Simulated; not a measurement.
# C₂H₃ClFI: single points with varied inputs

Aim: run C₂H₃ClFI under a spread of inputs, and see what each costs and gives.

The runs use an electronic-structure code, Gaussian basis; the settings change from run to run.

**1. The relaxed structure**

The structure was relaxed beforehand with PBE0-D4 in a triple-zeta def2 set. I takes a core potential in def2 sets; no spin-orbit term is included.

SMILES `FC(Cl)CI`, 8 atoms, charge 0, spin multiplicity 1.

Atoms are counted from 1 here; the program's logs count them from 0.

Bond lengths: F1–C2 1.354 Å, C2–Cl3 1.785 Å, C2–C4 1.501 Å, C2–H6 1.090 Å, C4–I5 2.137 Å, C4–H7 1.086 Å, C4–H8 1.088 Å. Angles: F1–C2–Cl3 108.5°, F1–C2–C4 111.1°, F1–C2–H6 108.8°, Cl3–C2–C4 108.4°, Cl3–C2–H6 106.6°, C4–C2–H6 113.3°, C2–C4–I5 111.0°, C2–C4–H7 110.6°, C2–C4–H8 110.7°, I5–C4–H7 106.6°, I5–C4–H8 107.3°, H7–C4–H8 110.5°.

Coordinates:

```
atom     x (Å)     y (Å)     z (Å)
  F1  -0.49684   0.15724   1.65479
  C2   0.39692   0.03302   0.64544
 Cl3   1.38498  -1.42491   0.93825
  C4  -0.29878  -0.12375  -0.67522
  I5  -1.38123   1.64673  -1.18610
  H6   1.07906   0.88293   0.67466
  H7   0.42264  -0.28678  -1.47070
  H8  -1.01465  -0.94159  -0.63693
```

**2. BHLYP/STO-3G**

Options: charge -1, multiplicity 2, a grid of angular degree 47, high accuracy.

in.yaml

```yaml
crystal:
  periodic: [false, false, false]
  atoms:
    - {symbol: F, position_ang: [-0.496838, 0.157238, 1.654791]}
    - {symbol: C, position_ang: [0.396919, 0.033019, 0.645438]}
    - {symbol: Cl, position_ang: [1.384982, -1.424909, 0.938254]}
    - {symbol: C, position_ang: [-0.298779, -0.123749, -0.675219]}
    - {symbol: I, position_ang: [-1.381230, 1.646729, -1.186098]}
    - {symbol: H, position_ang: [1.079056, 0.882933, 0.674660]}
    - {symbol: H, position_ang: [0.422642, -0.286776, -1.470696]}
    - {symbol: H, position_ang: [-1.014652, -0.941585, -0.636930]}
basis:
  gaussian: {orbitals: STO-3G, final_grid: {core_spheres: 20, valence_spheres: 16, degree: 47}}
total_charge: -1
magnetization: {spin_polarized: true, initial_magnetization: 1}
hamiltonian: {xc: {name: BHLYP}}
accuracy: high
output: {forces: true}
```

Started as:

```console
$ dft run in.yaml --threads 4 --pin off --events-out ev --progress --plain --max-ram 10444MiB
```

What it wrote:

```text
Functional definition: BHLYP
  name "BHLYP"
  cite "Becke, J. Chem. Phys. 98, 1372 (1993) doi:10.1063/1.464304"
  cite "Becke, Phys. Rev. A 38, 3098 (1988) doi:10.1103/PhysRevA.38.3098"
  cite "Lee, Yang & Parr, Phys. Rev. B 37, 785 (1988) doi:10.1103/PhysRevB.37.785"
  parameter a = 0.5
  exchange = (1 - a)*b88_x + a*exact_x
  correlation = lyp_c
933 factors; integrals over basis functions are off by at most 3.6e-8 eV
mean field evaluation 1: about -203631.9633 eV, gradient 2.0e1 eV
mean field evaluation 2: about -203633.2924 eV, gradient 1.7e1 eV
mean field evaluation 4: about -203635.0142 eV, gradient 6.0e-1 eV
mean field evaluation 8: about -203635.1606 eV, gradient 1.0e-2 eV
mean field evaluation 16: about -203635.1606 eV, gradient 2.9e-6 eV
mean field -203635.16061950 eV, -7483.4541238974 hartree, gradient 2.5e-8 eV, S^2 0.752144; 0 other end points of the search recorded, 0 dependent functions left out
the calculation of the forces begins
reference -203635.16064127 eV, -7483.4541246971 hartree; 48, 47 occupied and 6, 7 virtual orbitals, 933 factors
Total energy: -203635.16064127 eV, -7483.4541246971 hartree
Atom 0 at    -0.496838     0.157238     1.654791 Å, force    -1.167394     0.127796     1.708565 eV/Å
Atom 1 at     0.396919     0.033019     0.645438 Å, force    -3.198827     2.609440    -3.570026 eV/Å
Atom 2 at     1.384982    -1.424909     0.938254 Å, force     4.099189    -5.053883     1.967919 eV/Å
Atom 3 at    -0.298779    -0.123749    -0.675219 Å, force     3.568734    -4.333847     2.293142 eV/Å
Atom 4 at    -1.381230     1.646729    -1.186098 Å, force    -4.248813     6.482958    -2.331704 eV/Å
Atom 5 at     1.079056     0.882933     0.674660 Å, force     0.723320     0.464754    -0.155869 eV/Å
Atom 6 at     0.422642    -0.286776    -1.470696 Å, force     0.054398    -0.153802     0.029159 eV/Å
Atom 7 at    -1.014652    -0.941585    -0.636930 Å, force     0.169393    -0.143416     0.058814 eV/Å
Dipole moment:    -0.093342     0.252160    -0.040313 e Å
```

Wall time 2.6 s (4 threads of Arm Neoverse V2, shared host).

Largest force 8.094 eV/Å, ⟨S²⟩ 0.752.

**3. SPW92/def2-TZVP**

This run has density fitting with def2-universal-jkfit.

Changes to in.yaml since step 2:

```diff
@@ -12,7 +12,3 @@
 basis:
-  gaussian: {orbitals: STO-3G, final_grid: {core_spheres: 20, valence_spheres: 16, degree: 47}}
-total_charge: -1
-magnetization: {spin_polarized: true, initial_magnetization: 1}
-hamiltonian: {xc: {name: BHLYP}}
-accuracy: high
-output: {forces: true}
+  gaussian: {orbitals: def2-TZVP, fitting: {mean_field: def2-universal-jkfit}}
+hamiltonian: {xc: {name: SPW92}}
```

The command is unchanged.

What it wrote:

```text
Functional definition: SPW92
  name "SPW92"
  cite "Dirac, Proc. Camb. Phil. Soc. 26, 376 (1930) doi:10.1017/S0305004100016108"
  cite "Slater, Phys. Rev. 81, 385 (1951) doi:10.1103/PhysRev.81.385"
  cite "Perdew & Wang, Phys. Rev. B 45, 13244 (1992) doi:10.1103/PhysRevB.45.13244"
  exchange = slater_x
  correlation = pw_c
627 factors; integrals over basis functions are off by at most 1.6e0 eV
mean field evaluation 1: about -25367.7360 eV, gradient 6.5e1 eV
mean field evaluation 2: about -25341.1084 eV, gradient 1.2e2 eV
mean field evaluation 4: about -25377.1872 eV, gradient 8.7e0 eV
mean field evaluation 8: about -25377.3137 eV, gradient 1.9e-1 eV
mean field evaluation 16: about -25377.3137 eV, gradient 2.3e-5 eV
mean field -25377.31374354 eV, -932.5990787138 hartree, gradient 2.3e-5 eV, S^2 0.000000; 0 other end points of the search recorded, 0 dependent functions left out
reference -25377.31377693 eV, -932.5990799411 hartree; 33, 33 occupied and 165, 165 virtual orbitals, 627 factors
Total energy: -25377.31377693 eV, -932.5990799411 hartree
```

Wall time 0.85 s (4 threads of Arm Neoverse V2, shared host).

**4. SVWN5/def2-SVPD**

Options: atoms shaken by 0.08 Å, high accuracy.

in.yaml

```yaml
crystal:
  periodic: [false, false, false]
  atoms:
    - {symbol: F, position_ang: [-0.422772, 0.118631, 1.601225]}
    - {symbol: C, position_ang: [0.255058, 0.016744, 0.647564]}
    - {symbol: Cl, position_ang: [1.261572, -1.614069, 0.885447]}
    - {symbol: C, position_ang: [-0.284196, -0.245286, -0.720445]}
    - {symbol: I, position_ang: [-1.447021, 1.550166, -1.225899]}
    - {symbol: H, position_ang: [1.073618, 0.854972, 0.620159]}
    - {symbol: H, position_ang: [0.410856, -0.202593, -1.394418]}
    - {symbol: H, position_ang: [-0.983201, -1.027836, -0.499422]}
basis:
  gaussian: {orbitals: def2-SVPD}
hamiltonian: {xc: {name: SVWN5}}
accuracy: high
```

The command is unchanged.

What it wrote:

```text
Functional definition: SVWN5
  name "SVWN5"
  cite "Dirac, Proc. Camb. Phil. Soc. 26, 376 (1930) doi:10.1017/S0305004100016108"
  cite "Slater, Phys. Rev. 81, 385 (1951) doi:10.1103/PhysRev.81.385"
  cite "Vosko, Wilk & Nusair, Can. J. Phys. 58, 1200 (1980) doi:10.1139/p80-159"
  exchange = slater_x
  correlation = vwn5_c
3099 factors; integrals over basis functions are off by at most 4.1e-9 eV
mean field evaluation 1: about -25359.3909 eV, gradient 5.4e1 eV
mean field evaluation 2: about -25342.6183 eV, gradient 8.9e1 eV
mean field evaluation 4: about -25366.3898 eV, gradient 8.0e0 eV
mean field evaluation 8: about -25366.5470 eV, gradient 7.2e-1 eV
mean field evaluation 16: about -25366.5480 eV, gradient 6.0e-5 eV
mean field -25366.54801682 eV, -932.2034455543 hartree, gradient 7.5e-8 eV, S^2 0.000000; 0 other end points of the search recorded, 0 dependent functions left out
reference -25366.54802153 eV, -932.2034457273 hartree; 33, 33 occupied and 116, 116 virtual orbitals, 3099 factors
Total energy: -25366.54802153 eV, -932.2034457273 hartree
```

It took 4 s on 4 threads of Arm Neoverse V2, shared host; peak memory 0.59 GiB.

**5. BHLYP/ANO-RCC-VTZP**

This run has charge +1, multiplicity 2, a grid of angular degree 47, D3(BJ) with three-body dispersion.

in.yaml

```yaml
crystal:
  periodic: [false, false, false]
  atoms:
    - {symbol: F, position_ang: [-0.496838, 0.157238, 1.654791]}
    - {symbol: C, position_ang: [0.396919, 0.033019, 0.645438]}
    - {symbol: Cl, position_ang: [1.384982, -1.424909, 0.938254]}
    - {symbol: C, position_ang: [-0.298779, -0.123749, -0.675219]}
    - {symbol: I, position_ang: [-1.381230, 1.646729, -1.186098]}
    - {symbol: H, position_ang: [1.079056, 0.882933, 0.674660]}
    - {symbol: H, position_ang: [0.422642, -0.286776, -1.470696]}
    - {symbol: H, position_ang: [-1.014652, -0.941585, -0.636930]}
basis:
  gaussian: {orbitals: ANO-RCC-VTZP, final_grid: {core_spheres: 20, valence_spheres: 16, degree: 47}}
total_charge: 1
magnetization: {spin_polarized: true, initial_magnetization: 1}
hamiltonian: {xc: {name: BHLYP}, dispersion: d3bjatm}
```

Same command.

What it wrote:

```text
Functional definition: BHLYP
  name "BHLYP"
  cite "Becke, J. Chem. Phys. 98, 1372 (1993) doi:10.1063/1.464304"
  cite "Becke, Phys. Rev. A 38, 3098 (1988) doi:10.1103/PhysRevA.38.3098"
  cite "Lee, Yang & Parr, Phys. Rev. B 37, 785 (1988) doi:10.1103/PhysRevB.37.785"
  parameter a = 0.5
  exchange = (1 - a)*b88_x + a*exact_x
  correlation = lyp_c
2240 factors; their error is unknown
mean field evaluation 1: about -211011.0080 eV, gradient 4.6e1 eV
mean field evaluation 2: about -210994.4500 eV, gradient 7.3e1 eV
mean field evaluation 4: about -211019.9973 eV, gradient 5.4e0 eV
mean field evaluation 8: about -211020.1741 eV, gradient 2.0e-1 eV
mean field evaluation 16: about -211020.6494 eV, gradient 4.0e-2 eV
mean field evaluation 32: about -211020.6328 eV, gradient 1.8e0 eV
mean field -211020.65316765 eV, -7754.8659689750 hartree, gradient 2.3e-6 eV, S^2 0.754701; 2 other end points of the search recorded, 0 dependent functions left out
reference -211020.65335988 eV, -7754.8659760396 hartree; 47, 46 occupied and 187, 188 virtual orbitals, 2240 factors
Total energy: -211020.96063112 eV, -7754.8772680492 hartree
Relativity: scalar
```

It took 64 s on 4 threads of Arm Neoverse V2, shared host; peak memory 2.3 GiB.

⟨S²⟩ 0.755.

**6. BLYP/def2-SVP**

Options: multiplicity 3, finite nuclei, high accuracy, the search for lower states set to light.

Changes to in.yaml since step 5:

```diff
@@ -12,5 +12,7 @@
 basis:
-  gaussian: {orbitals: ANO-RCC-VTZP, final_grid: {core_spheres: 20, valence_spheres: 16, degree: 47}}
-total_charge: 1
-magnetization: {spin_polarized: true, initial_magnetization: 1}
-hamiltonian: {xc: {name: BHLYP}, dispersion: d3bjatm}
+  gaussian: {orbitals: def2-SVP, nuclear_model: gaussian}
+magnetization: {spin_polarized: true, initial_magnetization: 2}
+hamiltonian: {xc: {name: BLYP}}
+accuracy: high
+scf: {lower_state_search: light}
+output: {forces: true}
```

Same command.

What it wrote:

```text
Functional definition: BLYP
  name "BLYP"
  cite "Becke, Phys. Rev. A 38, 3098 (1988) doi:10.1103/PhysRevA.38.3098"
  cite "Lee, Yang & Parr, Phys. Rev. B 37, 785 (1988) doi:10.1103/PhysRevB.37.785"
  parameter beta = 0.0042
  parameter a = 0.04918
  parameter b = 0.132
  parameter c = 0.2533
  parameter d = 0.349
  exchange = b88_x(beta = beta)
  correlation = lyp_c(a = a, b = b, c = c, d = d)
2374 factors; integrals over basis functions are off by at most 3.8e-9 eV
mean field evaluation 1: about -25439.1037 eV, gradient 4.2e1 eV
mean field evaluation 2: about -25408.0704 eV, gradient 7.9e1 eV
mean field evaluation 4: about -25441.7243 eV, gradient 2.3e1 eV
mean field evaluation 8: about -25447.8477 eV, gradient 1.7e0 eV
mean field evaluation 16: about -25447.8844 eV, gradient 1.3e-1 eV
mean field evaluation 32: about -25440.8827 eV, gradient 2.5e1 eV
mean field evaluation 64: about -25444.9841 eV, gradient 4.1e0 eV
mean field evaluation 96: about -25447.8181 eV, gradient 3.3e-1 eV
mean field -25447.88563233 eV, -935.1925477916 hartree, gradient 2.3e-8 eV, S^2 2.001897; 10 other end points of the search recorded, 0 dependent functions left out
the calculation of the forces begins
reference -25447.88568113 eV, -935.1925495851 hartree; 34, 32 occupied and 67, 69 virtual orbitals, 2374 factors
Total energy: -25447.88568113 eV, -935.1925495851 hartree
Atom 0 at    -0.496838     0.157238     1.654791 Å, force    -0.789895     0.218626     0.787569 eV/Å
Atom 1 at     0.396919     0.033019     0.645438 Å, force    -0.348405    -0.116944    -1.261026 eV/Å
Atom 2 at     1.384982    -1.424909     0.938254 Å, force     1.267272    -1.393242     0.738395 eV/Å
Atom 3 at    -0.298779    -0.123749    -0.675219 Å, force     2.202950    -3.090113     2.037751 eV/Å
Atom 4 at    -1.381230     1.646729    -1.186098 Å, force    -2.923032     4.632257    -1.542076 eV/Å
Atom 5 at     1.079056     0.882933     0.674660 Å, force     0.491599     0.532863     0.000076 eV/Å
Atom 6 at     0.422642    -0.286776    -1.470696 Å, force     0.486588    -0.124430    -0.643388 eV/Å
Atom 7 at    -1.014652    -0.941585    -0.636930 Å, force    -0.387077    -0.659016    -0.117300 eV/Å
Dipole moment:     0.036878     0.129241    -0.277732 e Å
```

It took 15 s on 4 threads of Arm Neoverse V2, shared host.

Largest force 5.690 eV/Å, dipole 1.48 D, ⟨S²⟩ 2.002.

**7. wB97X-V/ANO-RCC-VTZP**

This run has charge +1, multiplicity 2, relativity set to scalar.

Changes to in.yaml since step 6:

```diff
@@ -12,7 +12,6 @@
 basis:
-  gaussian: {orbitals: def2-SVP, nuclear_model: gaussian}
-magnetization: {spin_polarized: true, initial_magnetization: 2}
-hamiltonian: {xc: {name: BLYP}}
-accuracy: high
-scf: {lower_state_search: light}
+  gaussian: {orbitals: ANO-RCC-VTZP}
+total_charge: 1
+magnetization: {spin_polarized: true, initial_magnetization: 1}
+hamiltonian: {xc: {name: wB97X-V}, pseudopotentials: {relativity: scalar}}
 output: {forces: true}
```

The command is unchanged.

What it wrote:

```text
Functional definition: wB97X-V
  name "wB97X-V"
  cite "Mardirossian & Head-Gordon, Phys. Chem. Chem. Phys. 16, 9904 (2014) doi:10.1039/C3CP54374A"
  cite "Becke, J. Chem. Phys. 107, 8554 (1997) doi:10.1063/1.475007"
  cite "Vydrov & Van Voorhis, J. Chem. Phys. 133, 244103 (2010) doi:10.1063/1.3521275"
  parameter omega = 0.3/bohr
  parameter cx = 0.167
  parameter cx1 = 0.603
  parameter cx2 = 1.194
  parameter css0 = 0.556
  parameter css1 = -0.257
  parameter cos0 = 1.219
  parameter cos1 = -1.850
  parameter b = 6.0
  parameter c = 0.01
  exchange = spin_sum(e_x_unif_sr(omega)*poly(b97_u_x, 1 - cx, cx1, cx2)) + cx*exact_x_sr(omega) + exact_x_lr(omega)
  correlation = spin_sum(e_c_pw_same_spin*poly(b97_u_same, css0, css1))
      + integral(e_c_pw_opposite_spin*poly(b97_u_opposite, cos0, cos1)) + vv10(b, c)
1924 factors; their error is unknown
366 factors; integrals over basis functions are off by at most 8.0e-6 eV
mean field evaluation 1: about -211005.5186 eV, gradient 4.0e1 eV
mean field evaluation 2: about -210992.5216 eV, gradient 6.7e1 eV
mean field evaluation 4: about -211011.9246 eV, gradient 6.0e0 eV
mean field evaluation 8: about -211012.1464 eV, gradient 2.0e-1 eV
mean field evaluation 16: about -211012.2818 eV, gradient 3.4e-2 eV
mean field evaluation 32: about -211012.2527 eV, gradient 1.2e-1 eV
mean field -211012.28526933 eV, -7754.5584543838 hartree, gradient 3.4e-6 eV, S^2 0.753166; 2 other end points of the search recorded, 0 dependent functions left out
the calculation of the forces begins
reference -211012.28526670 eV, -7754.5584542870 hartree; 47, 46 occupied and 187, 188 virtual orbitals, 1924 factors
Total energy: -211012.28526670 eV, -7754.5584542870 hartree
Relativity: scalar
Atom 0 at    -0.496838     0.157238     1.654791 Å, force    -0.378953     0.165538    -0.125929 eV/Å
Atom 1 at     0.396919     0.033019     0.645438 Å, force     1.038115    -0.217569     0.769221 eV/Å
Atom 2 at     1.384982    -1.424909     0.938254 Å, force    -0.394418     0.379055    -0.336520 eV/Å
Atom 3 at    -0.298779    -0.123749    -0.675219 Å, force    -0.006615    -0.379940     0.272391 eV/Å
Atom 4 at    -1.381230     1.646729    -1.186098 Å, force    -0.018606    -0.108262     0.006063 eV/Å
Atom 5 at     1.079056     0.882933     0.674660 Å, force     0.008595     0.063103    -0.004449 eV/Å
Atom 6 at     0.422642    -0.286776    -1.470696 Å, force     0.008161     0.115095    -0.375767 eV/Å
Atom 7 at    -1.014652    -0.941585    -0.636930 Å, force    -0.256279    -0.017020    -0.205010 eV/Å
Dipole moment:    -0.228777     0.401192    -0.771832 e Å
```

It took 1.8 min on 4 threads of Arm Neoverse V2, shared host; peak memory 2.6 GiB.

Largest force 1.310 eV/Å, ⟨S²⟩ 0.753.

**8. PBE/x2c-TZVPPall**

Set apart from the defaults: atoms shaken by 0.15 Å, D4 dispersion.

in.yaml

```yaml
crystal:
  periodic: [false, false, false]
  atoms:
    - {symbol: F, position_ang: [-0.500855, -0.043637, 1.605330]}
    - {symbol: C, position_ang: [0.512695, 0.108796, 0.521050]}
    - {symbol: Cl, position_ang: [1.300731, -1.594033, 0.939673]}
    - {symbol: C, position_ang: [-0.381263, 0.125183, -0.359268]}
    - {symbol: I, position_ang: [-1.321546, 1.699489, -0.825223]}
    - {symbol: H, position_ang: [1.161786, 0.710951, 0.658108]}
    - {symbol: H, position_ang: [0.366878, -0.147084, -1.212509]}
    - {symbol: H, position_ang: [-0.853286, -0.883858, -0.746315]}
basis:
  gaussian: {orbitals: x2c-TZVPPall}
hamiltonian: {xc: {name: PBE}, dispersion: d4}
```

Launched as before.

What it wrote:

```text
Functional definition: PBE
  name "PBE"
  cite "Perdew, Burke & Ernzerhof, Phys. Rev. Lett. 77, 3865 (1996) doi:10.1103/PhysRevLett.77.3865"
  parent pbe
  parameter kappa = 0.804
  parameter beta = 0.06672455060314922
  exchange = pbe_x(kappa = kappa, mu = beta*pi^2/3)
  correlation = pbe_c(beta = beta)
1481 factors; their error is unknown
mean field evaluation 1: about -210996.8160 eV, gradient 7.9e1 eV
mean field evaluation 2: about -210951.3463 eV, gradient 1.5e2 eV
mean field evaluation 4: about -211009.9142 eV, gradient 1.2e1 eV
mean field evaluation 8: about -211010.1602 eV, gradient 1.3e-1 eV
mean field evaluation 16: about -211010.1379 eV, gradient 5.6e-4 eV
mean field -211010.13792866 eV, -7754.4795410698 hartree, gradient 4.6e-5 eV, S^2 0.000000; 0 other end points of the search recorded, 0 dependent functions left out
reference -211010.13796007 eV, -7754.4795422241 hartree; 47, 47 occupied and 190, 190 virtual orbitals, 1481 factors
Total energy: -211010.35358292 eV, -7754.4874662175 hartree
Relativity: scalar
```

Run time: 2.6 s. Hardware: 4 threads of Arm Neoverse V2, shared host.

**9. The runs in one table**

| level | charge | multiplicity | geometry | functions | energy (eV) | time |
| --- | --- | --- | --- | --- | --- | --- |
| BHLYP/STO-3G | -1 | 2 | relaxed | 54 | -203635.161 | 2.6 s |
| SPW92/def2-TZVP | 0 | 1 | relaxed | 198 | -25377.314 | 0.85 s |
| SVWN5/def2-SVPD | 0 | 1 | shaken | 149 | -25366.548 | 4 s |
| BHLYP/ANO-RCC-VTZP | 1 | 2 | relaxed | 234 | -211020.961 | 64 s |
| BLYP/def2-SVP | 0 | 3 | relaxed | 101 | -25447.886 | 15 s |
| wB97X-V/ANO-RCC-VTZP | 1 | 2 | relaxed | 234 | -211012.285 | 1.8 min |
| PBE/x2c-TZVPPall | 0 | 1 | shaken | 237 | -211010.354 | 2.6 s |

**10. Summary of results**

| quantity | value |
| --- | --- |
| runs | 7 |
| quickest | SPW92/def2-TZVP, 0.85 s |
| slowest | wB97X-V/ANO-RCC-VTZP, 1.8 min |

What this shows: The runs differ in state or geometry as well as level, so their energies can't be set against each other. Run time spans a factor of 129, from SPW92/def2-TZVP to wB97X-V/ANO-RCC-VTZP. The jobs differ in tasks and options as well as level.
